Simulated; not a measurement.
# SbPt: stress in a strained cell

Aim: deform SbPt (equal xx and yy strain of +1 %) and compute stress, forces and field gradients with LAPW, PAW and all-electron datasets made for the crystal.

Computed with an electronic-structure code (DFT LDA, scalar-relativistic, unless a step's input says otherwise).

### Step 1. Starting point

The structure is hexagonal, space group P6_3/mmc (No. 194). Conventional cell: a = 4.130 Å, b = 4.130 Å, c = 5.472 Å, α = 90.00°, β = 90.00°, γ = 120.00°. Sb (site symmetry -6m2) has 6 Pt at 2.75 Å in its first shell of neighbours. Around Pt (site symmetry -3m) lie 2 Pt at 2.74 Å and 6 Sb at 2.75 Å.

Coordinates:

```
Sb Pt
1.0
     4.13000    0.00000    0.00000
    -2.06500    3.57668    0.00000
     0.00000    0.00000    5.47200
Sb Pt
2 2
Direct
  0.33333 0.66667 0.25000
  0.66667 0.33333 0.75000
  0.00000 0.00000 0.00000
  0.00000 0.00000 0.50000
```

Atoms are numbered in the order of the input: Sb1, Sb2, Pt3, Pt4.

### Step 2. After the deformation

Space group P6_3/mmc before, P6_3/mmc after.

### Step 3. Full-potential LAPW

input.yaml reads:

```yaml
crystal:
  lattice:
    - [4.1712978493, 0.0, 0.0]
    - [-2.0856489246, 3.6124499042, 0.0]
    - [0.0, 0.0, 5.472]
  atoms:
    - { symbol: Sb, position: [0.3333333333, 0.6666666667, 0.25] }
    - { symbol: Sb, position: [0.6666666667, 0.3333333333, 0.75] }
    - { symbol: Pt, position: [0.0, 0.0, 0.0] }
    - { symbol: Pt, position: [0.0, 0.0, 0.5] }
kpoints:
  mp_grid: { grid: [11, 11, 8] }
  band_path:
    path:
      - [0.0, 0.0, 0.0]
      - [0.5, 0.0, 0.0]
      - [0.3333333333, 0.3333333333, 0.0]
      - [0.0, 0.0, 0.0]
      - [0.0, 0.0, 0.5]
      - [0.5, 0.0, 0.5]
      - [0.3333333333, 0.3333333333, 0.5]
      - [0.0, 0.0, 0.5]
      - [0.5, 0.0, 0.5]
    npoints: 5
scf:
  occupations: { method: fermi_dirac, width: 0.08 }
hamiltonian:
  xc: lda
  pseudopotentials: { kind: all_electron, lapw: { basis_error: 0.0005 } }
output:
  forces: true
  stress: true
  eigenvalues: true
```

Started as:

```bash
> dft run input.yaml --threads 1 --pin off --max-ram 4096MiB --backend cpu --events-out ev --progress --plain --runs-dir out
```

The log of the run, shortened:

```text
LAPW: plane waves up to 8.867 Å⁻¹, error target 5.0e-4 eV per atom; small_component_spin mean_spin; Sb in spheres of 1.368 Å, 23 of its electrons in bands, Dirac shells []; Pt in spheres of 1.368 Å, 42 of its electrons in bands, Dirac shells []
[...]
Pseudopotentials: kind: all_electron
Pseudopotential: Sb, LAPW, valence charge 23, Koelling and Harmon's equation, gaussian nucleus
Pseudopotential: Pt, LAPW, valence charge 42, Koelling and Harmon's equation, gaussian nucleus
Functional definition: SPW92
[...]
Crystal: 4 atoms, lattice volume = 82.455 Å³
Basis set: ecut = 299.58258124358645 eV, 981 PW (Γ), exchange–correlation at level 2
Bands: 78, of which v1, the nominal top of the filled ones, is band 65 counted from 1 (64 counted from 0)
Symmetry: 24 space group operations
Space group: P63/mmc (ITA 194), of the structure as read, at distance tolerance 4.4e-5 Å
k-points: 80 of 968
[...]
SCF iter   1: F=—  HF=-1353800.584854 eV  |F-HF|=—  |Δ(HF+E_count)|=         —  Δρ=2.31e-2  dr2=2.57e-1  ethr=1.97e-4  ⟨swp⟩=2.9  Hψ=40082  notcnv=0
[...]
the basis was enlarged: its passes take 975.4 KiB over the memory plan, 1 of 1 planned eigensolver slots
[...]
SCF iter   7: F=-1353799.993952 eV  HF=-1353799.993952 eV  |F-HF|=1.14e-8  |Δ(HF+E_count)|=   1.62e-6  Δρ=8.09e-6  dr2=3.28e-8  ethr=6.35e-10  ⟨swp⟩=2.0  Hψ=18177  notcnv=0
[...]
NSCF: frozen V_eff on 41 k-points
SCF converged after 7 iterations
Free energy (F): -1353799.993952 eV
[...]
E sigma→0 (E₀):  -1353799.973622 eV
Entropy (-TS):   -0.040660 eV (-10.165 meV/atom)
Fermi energy:    19.955296 eV
[...]
--- Forces (eV/Å), atoms counted from 1 ---
  atom   1  Sb     0.00000000     0.00000000    -0.00000000
  atom   2  Sb    -0.00000000    -0.00000000     0.00000000
  atom   3  Pt     0.00000000    -0.00000000     0.00000000
  atom   4  Pt     0.00000000    -0.00000000    -0.00000000
[...]
--- Stress (GPa, compression-positive) ---
       -2.656573       0.000000       0.000000
        0.000000      -2.656573      -0.000000
        0.000000      -0.000000      -3.051171
  P = ⅓ Tr σ = -2.7881 GPa (-27.881 kbar)
--- Band table (eV; the first three rows and the last of 80) ---
[...]
```

It took 3.8 min on 1 thread of Arm Neoverse V1, shared host; peak memory 1.2 GiB.

This run gives: pressure -2.79 GPa; no gap.

### Step 4. PAW with frozen cores

input.yaml reads:

```yaml
crystal:
  lattice:
    - [4.1712978493, 0.0, 0.0]
    - [-2.0856489246, 3.6124499042, 0.0]
    - [0.0, 0.0, 5.472]
  atoms:
    - { symbol: Sb, position: [0.3333333333, 0.6666666667, 0.25] }
    - { symbol: Sb, position: [0.6666666667, 0.3333333333, 0.75] }
    - { symbol: Pt, position: [0.0, 0.0, 0.0] }
    - { symbol: Pt, position: [0.0, 0.0, 0.5] }
kpoints:
  mp_grid: { grid: [11, 11, 8] }
scf:
  occupations: { method: fermi_dirac, width: 0.08 }
hamiltonian:
  xc: lda
  pseudopotentials: { kind: paw }
output:
  forces: true
  stress: true
  eigenvalues: true
  efg: { contact_densities: true }
  write_density: true
  write_potential: true
  elf: true
  volumetric_format: npy
```

Started as:

```bash
> dft run input.yaml --threads 1 --pin off --max-ram 4096MiB --backend cpu --events-out ev --progress --plain --runs-dir out
```

The log of the run, shortened:

```text
Sb, Pt: output.efg is read without spin–orbit coupling, which moves field gradients at and beside such atoms by some per cent and up to a factor of two; PAW files take it under magnetization.noncollinear and magnetization.spin_orbit
[...]
Pseudopotentials: kind: paw
Pseudopotential: Sb, paw, valence charge 15, recommended cutoff 420 eV (normal)
Pseudopotential: Pt, paw, valence charge 18, recommended cutoff 420 eV (normal)
[... 1 set-up line as earlier in the session ...]
[...]
Crystal: 4 atoms, lattice volume = 82.455 Å³
Basis set: ecut = 420 eV, 1597 PW (Γ)
Bands: 40, of which v1, the nominal top of the filled ones, is band 33 counted from 1 (32 counted from 0)
[... 2 set-up lines as earlier in the session ...]
k-points: 80 of 968
[...]
--- Stress (GPa, compression-positive) ---
       -2.688660       0.000000       0.000000
        0.000000      -2.688660       0.000000
        0.000000       0.000000      -3.074740
  P = ⅓ Tr σ = -2.8174 GPa (-28.174 kbar)
--- PAW observables at the nuclei: V_zz in 10²¹ V/m², potentials from the cell's mean, atoms counted from 1 ---
  atom   1  Sb V_zz =    +1.475708   η = 0.0000   by run symmetry: allowed
            electrostatic potential = -8416.872341 V   contact ρ = 1344749.275215 e/Å³
  atom   2  Sb V_zz =    +1.475708   η = 0.0000   by run symmetry: allowed
            electrostatic potential = -8416.872341 V   contact ρ = 1344749.275215 e/Å³
  atom   3  Pt V_zz =    -6.721356   η = 0.0000   by run symmetry: allowed
            electrostatic potential = -16120.532129 V   contact ρ = 12038603.847350 e/Å³
  atom   4  Pt V_zz =    -6.721356   η = 0.0000   by run symmetry: allowed
            electrostatic potential = -16120.532129 V   contact ρ = 12038603.847350 e/Å³
--- Band table (eV; the first three rows and the last of 80) ---
[...]
```

Wall time 23 s (1 thread of Arm Neoverse V1, shared host); peak memory 0.53 GiB.

This run gives: pressure -2.82 GPa; no gap; Vzz Sb1 1.48 (η = 0.00), Pt3 -6.72 (η = 0.00) (10²¹ V/m²).

Density in a lattice plane of the grid's cell (edges 4.17 and 5.47 Å, at 0.000 of the third edge), which holds Pt.

Ten even steps from ' ' (0.13 e/Å³) to '@' (12.05 e/Å³):
```
%%##++::                      ::++##
====::..                      ..::==
....                              ..
                                    
                                    
                                    
....                              ..
====::..                      ..::==
%%##++::                      ::++##
@@%%**--                      --**%%
%%##++::                      ::++##
====::..                      ..::==
....                              ..
                                    
                                    
                                    
....                              ..
====::..                      ..::==
%%##++::                      ::++##
@@%%**--                      --**%%
```
Columns run along the first of these edges and rows up along the second, over one cell in 18 and 20 even steps from the bottom left corner. Atoms in the plane (fractional): Pt at (0.00, 0.00), Pt at (0.00, 0.50).

ELF in the same plane.

Ten even steps from '0' (0.19) to '9' (0.68):
```
998632210001223689
886422222222222468
443222333333322234
111112333333321111
221112333333321112
111112333333321111
443222333333322234
886422222222222468
998632210001223689
999742210001224799
998632210001223689
886422222222222468
443222333333322234
111112333333321111
221112333333321112
111112333333321111
443222333333322234
886422222222222468
998632210001223689
999742210001224799
```
Columns run along the first of these edges and rows up along the second, over one cell in 18 and 20 even steps from the bottom left corner. Atoms in the plane (fractional): Pt at (0.00, 0.00), Pt at (0.00, 0.50).

Both are smooth fields of the valence electrons: close to the nuclei they are not physical.

### Step 5. Datasets made for this crystal

input.yaml, as its differences from that of step 4:

```diff
@@ -16,3 +16,3 @@
   xc: lda
-  pseudopotentials: { kind: paw }
+  pseudopotentials: { kind: all_electron, datasets: crystal }
 output:
@@ -22,5 +22 @@
   efg: { contact_densities: true }
-  write_density: true
-  write_potential: true
-  elf: true
-  volumetric_format: npy
```

Started as:

```bash
> dft run input.yaml --threads 1 --pin off --max-ram 4096MiB --backend cpu --events-out ev --progress --plain --runs-dir out
```

The log of the run:

```text
hamiltonian.pseudopotentials.datasets: crystal makes datasets for this crystal and solves the spheres of its atoms anew in each pass: cutoff 260.0 eV, the density's 1040.0 eV; for an error of 0.50 meV an atom under PBE, 2.0 meV for the cell; an energy difference from a run of another recipe may be off by several times the error for the cell, under r2SCAN by more, where some 0.1 meV an atom stays at smaller errors; Sb in spheres of 1.376 Å, 5 of its electrons in bands, 10 on its site; Pt in spheres of 1.365 Å, 10 of its electrons in bands, 8 on its site; only band paths and densities of states list, in semicore columns, the levels of the semicore shells that are solved separately: 4d of Sb, 5s of Pt, 5p of Pt
band count auto-derived: 21 (N_el = 30.0; filled up to band 15; 19 by the electrons, moments and atoms)
Sb, Pt: output.efg is read without spin–orbit coupling, which moves field gradients at and beside such atoms by some per cent and up to a factor of two; PAW files take it under magnetization.noncollinear and magnetization.spin_orbit
Engine: dft
[... 1 set-up line as earlier in the session ...]
Pseudopotential: Sb, paw, valence charge 15, recommended cutoff 260 eV (normal), Koelling and Harmon's equation, gaussian nucleus
Pseudopotential: Pt, paw, valence charge 18, recommended cutoff 260 eV (normal), Koelling and Harmon's equation, gaussian nucleus
[... 1 set-up line as earlier in the session ...]
  exchange = slater_x
  correlation = pw_c
Crystal: 4 atoms, lattice volume = 82.455 Å³
Basis set: ecut = 260 eV, 759 PW (Γ)
Bands: 21, of which v1, the nominal top of the filled ones, is band 15 counted from 1 (14 counted from 0)
[... 2 set-up lines as earlier in the session ...]
k-points: 80 of 968
Non-local potential: Sb, projectors of the file, l = 0: 1, l = 1: 1
Non-local potential: Pt, projectors of the file, l = 0: 1, l = 1: 1, l = 2: 2
PAW form: soft (Blöchl's): semilocal exchange-correlation on the pseudo side does not see the compensation charge
PAW one-centre angular grid: Sb, 110 points (default); XC on its mesh's 1863 points in the sphere
PAW one-centre angular grid: Pt, 590 points (default); XC on its mesh's 1813 points in the sphere
Initial density: superposition of atomic densities (neutral atoms: chi_scale 0, normalization atom)
Initial wavefunctions: pseudopotential atomic-orbital guess
Functional: x = slater, c = lda
iter 1 solved again at ethr=2.00e-2 eV; its pass at ethr=1.00e-1 eV (dr2=5.99e0 eV) is discarded
SCF iter   1: F=—  HF=-1353800.932145 eV  |F-HF|=—  |Δ(HF+E_count)|=         —  Δρ=7.12e-2  dr2=4.07e0  ethr=2.00e-2  ⟨swp⟩=3.1  Hψ=10725  notcnv=0
preconditioner: auto → Kerker (q_TF=auto, 2.305 Å⁻¹)  [metal: Δε(μ)=0.026 eV  Ē_g=7.910 eV  σ=0.080 eV  W_gap=0.08  n_scr=22 (ndim 8)  ℏωp=22.4 eV  f_vac=0.000  D(μ)=1.89/eV (n_scr^D=8)]
SCF iter   2: F=—  HF=-1353800.262638 eV  |F-HF|=—  |Δ(HF+E_count)|=   6.70e-1  Δρ=3.08e-2  dr2=7.01e-1  ethr=1.36e-2  ⟨swp⟩=2.5  Hψ=3406  notcnv=0
SCF iter   3: F=—  HF=-1353799.980184 eV  |F-HF|=—  |Δ(HF+E_count)|=   2.82e-1  Δρ=7.97e-3  dr2=9.52e-2  ethr=2.34e-3  ⟨swp⟩=3.2  Hψ=3995  notcnv=0
iter 4 solved again at ethr=1.79e-5 eV; its pass at ethr=3.17e-4 eV (dr2=5.36e-3 eV) is discarded
SCF iter   4: F=—  HF=-1353799.996013 eV  |F-HF|=—  |Δ(HF+E_count)|=   1.58e-2  Δρ=1.92e-3  dr2=5.35e-3  ethr=1.79e-5  ⟨swp⟩=2.0  Hψ=8469  notcnv=0  defer=1
SCF iter   5: F=—  HF=-1353799.994473 eV  |F-HF|=—  |Δ(HF+E_count)|=   1.54e-3  Δρ=1.02e-3  dr2=1.02e-3  ethr=1.78e-5  ⟨swp⟩=2.0  Hψ=2937  notcnv=0  defer=1
SCF iter   6: F=—  HF=-1353799.994201 eV  |F-HF|=—  |Δ(HF+E_count)|=   2.73e-4  Δρ=3.06e-4  dr2=1.51e-4  ethr=3.39e-6  ⟨swp⟩=2.5  Hψ=2985  notcnv=0
SCF iter   7: F=—  HF=-1353799.994172 eV  |F-HF|=—  |Δ(HF+E_count)|=   2.87e-5  Δρ=9.91e-5  dr2=1.30e-5  ethr=5.03e-7  ⟨swp⟩=2.4  Hψ=2976  notcnv=0
SCF iter   8: F=—  HF=-1353799.994172 eV  |F-HF|=—  |Δ(HF+E_count)|=   3.63e-7  Δρ=6.02e-5  dr2=4.71e-6  ethr=4.33e-8  ⟨swp⟩=2.9  Hψ=3102  notcnv=0
SCF iter   9: F=—  HF=-1353799.994171 eV  |F-HF|=—  |Δ(HF+E_count)|=   5.72e-7  Δρ=8.80e-6  dr2=1.11e-7  ethr=1.57e-8  ⟨swp⟩=2.5  Hψ=2996  notcnv=0
SCF iter  10: F=-1353799.994171 eV  HF=-1353799.994171 eV  |F-HF|=1.19e-8  |Δ(HF+E_count)|=   4.68e-8  Δρ=2.93e-6  dr2=1.33e-8  ethr=3.70e-10  ⟨swp⟩=3.1  Hψ=3944  notcnv=0
SCF 1 converged in 10 iterations: F = -1353799.994171 eV  dr2 = 1.33e-8
  Residual-converged pass: ⟨swp⟩=3.1  Hψ=3410  notcnv=0  max |occ|·‖R‖ = 6.6e-6 eV (tolerance 6.7e-6 eV)  dr2=1.35e-8  dr2_onsite=5.20e-9  max |Δocc| = 3.9e-9
SCF converged after 10 iterations
Free energy (F): -1353799.994171 eV
Harris-Foulkes:  -1353799.994171 eV  (|F-HF|=1.19e-8)
Internal energy: -1353799.953510 eV  (E = F + TS)
E sigma→0 (E₀):  -1353799.973840 eV
Entropy (-TS):   -0.040660 eV (-10.165 meV/atom)
Past the cutoff: the bands carry plane waves up to 1.75 times it, of which those up to 1.5 times it add -0.000396 eV an atom, each by itself; the spheres take 0.000347 eV an atom off the energy for waves past 1.75 times it
By the cutoff:   a pressure is off by up to 0.008 GPa (1.2 times the spheres' own share and the shells' term, over an atom's volume, and 0.004 GPa: a bound that held against runs at twice the plane waves)
Past the cutoffs: a stress includes 0.0021 GPa for waves and charges beyond them, in addition to the slope of what the spheres take
In the spheres:  the bands' charges fall short by 7.3e-7 e at most (sound up to 1e-3), those of shells solved beside the bands by 7.3e-7 e (sound up to 5e-4)
Fermi energy:    19.955297 eV
--- Per-component energies (eV) ---
  The terms above E_closure are by the made datasets' own strengths, without shells solved beside the bands.
--- Forces (eV/Å), atoms counted from 1 ---
  atom   1  Sb     0.00000000     0.00000000     0.00000000
  atom   2  Sb    -0.00000000    -0.00000000    -0.00000000
  atom   3  Pt     0.00000000     0.00000000    -0.00000000
  atom   4  Pt     0.00000000     0.00000000     0.00000000
  max |Σ_I F_I| component: 2.31e-18 eV/Å
--- Stress (GPa, compression-positive) ---
       -2.654219       0.000000       0.000000
       -0.000000      -2.654219       0.000000
        0.000000       0.000000      -3.049220
  P = ⅓ Tr σ = -2.7859 GPa (-27.859 kbar)
  It holds what live shells' own plane waves past their cutoff add
--- PAW observables at the nuclei: V_zz in 10²¹ V/m², potentials from the cell's mean, atoms counted from 1 ---
  atom   1  Sb V_zz =    +1.611535   η = 0.0000   by run symmetry: allowed
            electrostatic potential = -8412.760643 V   contact ρ = 1344601.461714 e/Å³
  atom   2  Sb V_zz =    +1.611535   η = 0.0000   by run symmetry: allowed
            electrostatic potential = -8412.760643 V   contact ρ = 1344601.461714 e/Å³
  atom   3  Pt V_zz =    -6.747925   η = 0.0000   by run symmetry: allowed
            electrostatic potential = -16114.054446 V   contact ρ = 12031242.877828 e/Å³
  atom   4  Pt V_zz =    -6.747925   η = 0.0000   by run symmetry: allowed
            electrostatic potential = -16114.054446 V   contact ρ = 12031242.877828 e/Å³
--- Band table (eV; the first three rows and the last of 80) ---
  k-point 0: bands = ["7.1558", "10.9856", "13.1308", "14.0669", "14.0669", "14.1066", "15.6001", "15.6001", "16.4833", "16.4833", "17.9161", "17.9161", "19.8623", "19.8623", "20.7935", "22.2674", "22.3539", "23.3805", "23.4749"]
  k-point 1: bands = ["7.2378", "10.5795", "13.5938", "14.1340", "14.1340", "14.2271", "15.6554", "15.6554", "16.3541", "16.3541", "17.6914", "17.6914", "20.1721", "20.1721", "20.2990", "21.6065", "22.7557", "23.4096", "23.4096"]
  k-point 2: bands = ["7.4811", "9.8281", "14.3319", "14.3319", "14.4777", "14.5706", "15.8180", "15.8180", "16.0058", "16.0058", "17.2586", "17.2586", "19.4109", "20.5384", "20.8352", "20.8352", "23.2011", "23.2011", "23.4892"]
  k-point 79: bands = ["9.7835", "9.7835", "13.9076", "13.9076", "14.4079", "14.4079", "15.4687", "15.4687", "16.3586", "16.3586", "16.6214", "16.6214", "17.7045", "17.7045", "18.4090", "18.4090", "24.0488", "24.0488", "25.1755"]
```

Run time: 36 s. Hardware: 1 thread of Arm Neoverse V1, shared host; peak memory 0.82 GiB.

In short: pressure -2.79 GPa; no gap; Vzz Sb1 1.61 (η = 0.00), Pt3 -6.75 (η = 0.00) (10²¹ V/m²).

### Step 6. Side by side

Stress (GPa, compression positive):

| method | xx | yy | zz | yz | xz | xy |
| --- | --- | --- | --- | --- | --- | --- |
| LAPW | -2.66 | -2.66 | -3.05 | 0.00 | 0.00 | 0.00 |
| PAW | -2.69 | -2.69 | -3.07 | 0.00 | 0.00 | 0.00 |
| crystal datasets | -2.65 | -2.65 | -3.05 | 0.00 | 0.00 | 0.00 |

| method | pressure (GPa) | Vzz Sb1 (10²¹ V/m²) | Vzz Pt3 (10²¹ V/m²) | SCF cycles, by the record's count |
| --- | --- | --- | --- | --- |
| LAPW | -2.79 | – | – | 7 |
| PAW | -2.82 | 1.48 | -6.72 | 6 |
| crystal datasets | -2.79 | 1.61 | -6.75 | 10 |

### Step 7. What came out

| quantity | value |
| --- | --- |
| pressure | LAPW -2.79, PAW -2.82, crystal datasets -2.79 GPa |
| largest shear or deviatoric stress (LAPW) | 0.26 GPa |

The largest part of the stress beyond the pressure is 0.26 GPa in size, in the zz component; the atoms are carried along and not relaxed. No run of the undeformed cell stands beside it, so pressure and stress hold what the given cell had before the change, as far as its symmetry allows. PAW: stress within 0.04 GPa of LAPW. Crystal datasets: stress within 0.01 GPa of LAPW. Spin-orbit coupling is left out, though the cell holds Pt; in elements this heavy it can shift bands and gaps by tenths of an eV.
